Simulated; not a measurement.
**Molecular dynamics of CaH4SO6**

The input (input.yaml):

```yaml
accuracy: low
crystal:
  lattice:
    - [3.206314, -7.758681, 0.0]
    - [3.206314, 7.758681, 0.0]
    - [-2.364358, 0.0, 5.289098]
  atoms:
    - { symbol: Ca, position: [0.85492877, 0.20457534, 0.69913288] }
    - { symbol: Ca, position: [0.16386664, 0.82895127, 0.2588863] }
    - { symbol: H, position: [-0.08844468, 0.05528074, 0.00590689] }
    - { symbol: H, position: [0.74086799, 0.92109925, 0.20490448] }
    - { symbol: H, position: [0.78814892, 0.57634009, 0.79404668] }
    - { symbol: H, position: [0.30694733, 0.27235799, 0.67701269] }
    - { symbol: H, position: [0.20886898, 0.33553385, 0.24682622] }
    - { symbol: H, position: [0.82873054, 0.83237861, 0.28502967] }
    - { symbol: H, position: [0.84343243, 0.78258757, 0.77842038] }
    - { symbol: H, position: [0.12413293, 0.0905898, 0.73326217] }
    - { symbol: S, position: [0.3485191, 0.71591628, 0.78161872] }
    - { symbol: S, position: [0.64024853, 0.26343418, 0.22898328] }
    - { symbol: O, position: [0.27168252, 0.50441504, 0.61502755] }
    - { symbol: O, position: [0.58224484, 0.86279014, 0.96173121] }
    - { symbol: O, position: [0.76268675, 0.49196719, 0.4311099] }
    - { symbol: O, position: [0.37969082, 0.10751999, 0.07345801] }
    - { symbol: O, position: [0.15581931, 0.62357394, 0.91925078] }
    - { symbol: O, position: [0.35470865, 0.85756466, 0.66129916] }
    - { symbol: O, position: [0.77675932, 0.32217054, 0.05592492] }
    - { symbol: O, position: [0.60177294, 0.10308319, 0.3632774] }
    - { symbol: O, position: [0.08361171, 0.23257564, 0.05775775] }
    - { symbol: O, position: [0.89357399, 0.99700396, 0.35172883] }
    - { symbol: O, position: [0.86134057, 0.72339443, 0.90756311] }
    - { symbol: O, position: [0.26711558, 0.13976715, 0.70308987] }
basis:
  ecutwfc: 420.0
kpoints:
  mp_grid: { grid: [2, 2, 2] }
hamiltonian:
  xc: pbe
scf:
  occupations: { method: fermi_dirac, width: 0.05 }
  lower_state_search: "off"
md:
  timestep: 0.5
  n_steps: 120
  ensemble: nve
  temperature: 1950.0
  initial_velocities: maxwell_boltzmann
  seed: 996733
```

Command:

```bash
$ dft run input.yaml --threads 1 --pin off --max-ram 3072MiB --backend cpu --events-out ev --progress --plain --runs-dir out
```

It goes on from the last frame of an earlier run, with new velocities.

Output, in part (step lines):

```
md step     0: t =     0.00 fs  T =  1950.0 K  F+E_penalty+E_count = -12377.24123970 eV  E_kin = 5.797311 eV  conserved = -12371.44392875 eV  (9 SCF iters)
md step     1: t =     0.50 fs  T =  2039.5 K  F+E_penalty+E_count = -12377.51039471 eV  E_kin = 6.063395 eV  conserved = -12371.44699922 eV  (9 SCF iters)
md step     2: t =     1.00 fs  T =  2099.7 K  F+E_penalty+E_count = -12377.69120726 eV  E_kin = 6.242317 eV  conserved = -12371.44888992 eV  (9 SCF iters)
md step     3: t =     1.50 fs  T =  2120.8 K  F+E_penalty+E_count = -12377.75380102 eV  E_kin = 6.305002 eV  conserved = -12371.44879870 eV  (9 SCF iters)
md step     4: t =     2.00 fs  T =  2104.3 K  F+E_penalty+E_count = -12377.70186050 eV  E_kin = 6.256167 eV  conserved = -12371.44569392 eV  (9 SCF iters)
md step     5: t =     2.50 fs  T =  2067.1 K  F+E_penalty+E_count = -12377.58577813 eV  E_kin = 6.145447 eV  conserved = -12371.44033122 eV  (6 SCF iters)
md step     6: t =     3.00 fs  T =  2035.0 K  F+E_penalty+E_count = -12377.48680109 eV  E_kin = 6.049901 eV  conserved = -12371.43689991 eV  (5 SCF iters)
md step     7: t =     3.50 fs  T =  2023.6 K  F+E_penalty+E_count = -12377.45516218 eV  E_kin = 6.016239 eV  conserved = -12371.43892317 eV  (5 SCF iters)
[... lines left out ...]
md step   120: t =    60.00 fs  T =  1826.2 K  F+E_penalty+E_count = -12376.87007055 eV  E_kin = 5.429111 eV  conserved = -12371.44095963 eV  (9 SCF iters)
```

The steps, from the saved trajectory:

```csv
time (fs),T (K),potential energy less start (eV),conserved less start (meV/atom)
0.0,1950,0.000,0.00
2.0,2104,-0.461,-0.07
4.0,2024,-0.221,0.01
6.0,1845,0.314,0.06
8.0,1608,1.026,0.40
10.0,1699,0.749,0.08
12.0,1748,0.603,0.13
14.0,1800,0.452,0.20
16.0,1822,0.379,-0.02
18.0,1674,0.829,0.35
20.0,1747,0.607,0.12
22.0,1790,0.479,0.20
24.0,1896,0.160,0.02
26.0,1840,0.328,0.09
28.0,1810,0.420,0.20
30.0,1920,0.092,0.10
32.0,1941,0.032,0.20
34.0,1998,-0.143,0.00
36.0,1825,0.376,0.22
38.0,1710,0.717,0.15
40.0,1687,0.791,0.34
42.0,1896,0.163,0.10
44.0,2053,-0.306,0.07
46.0,2008,-0.169,0.12
48.0,1834,0.349,0.18
50.0,1734,0.648,0.24
52.0,1758,0.574,0.16
54.0,1791,0.477,0.20
56.0,1916,0.101,0.06
58.0,1902,0.147,0.20
60.0,1826,0.371,0.12
```

All steps were run. The conserved energy stayed within 0.44 meV per atom of its start (net change 0.12 meV per atom), so the integration is sound. A run of 0.06 ps of so small a system gives no equilibrium averages. Limits of this set-up: coarse k mesh, low accuracy level.

Mean squared displacements from the first frame to the last, about the centre of mass: Ca 0.22 Å², H 2.12 Å², S 0.14 Å², O 0.35 Å².

Last frame:

```xyz
24
Lattice="3.2063 -7.7587 0.0000 3.2063 7.7587 0.0000 -2.3644 0.0000 5.2891" Properties=species:S:1:pos:R:3
Ca 1.131 -5.012 3.887
Ca 2.577 4.995 1.362
H 0.692 1.735 0.847
H 4.782 1.407 1.214
H 3.757 -0.963 4.520
H -0.225 -0.263 2.373
H 2.311 1.978 0.647
H 3.441 1.366 1.651
H 2.448 -1.504 4.553
H 0.468 -1.048 3.269
S 1.640 2.641 3.841
S 2.543 -2.747 1.480
O 1.316 1.718 2.848
O 2.382 1.961 4.896
O 2.789 -2.082 2.779
O 1.846 -1.872 0.499
O 0.490 3.236 4.799
O 2.297 3.832 3.135
O 3.738 -3.429 0.693
O 1.541 -3.875 1.853
O 1.539 1.446 0.491
O 4.266 1.199 2.046
O 2.953 -0.824 5.037
O -0.382 -1.226 2.827
```

Time of the run: 9.4 min on 1 thread of Intel(R) Xeon(R) Platinum 8488C (Sapphire Rapids), on a shared host, peak memory 0.7 GiB.
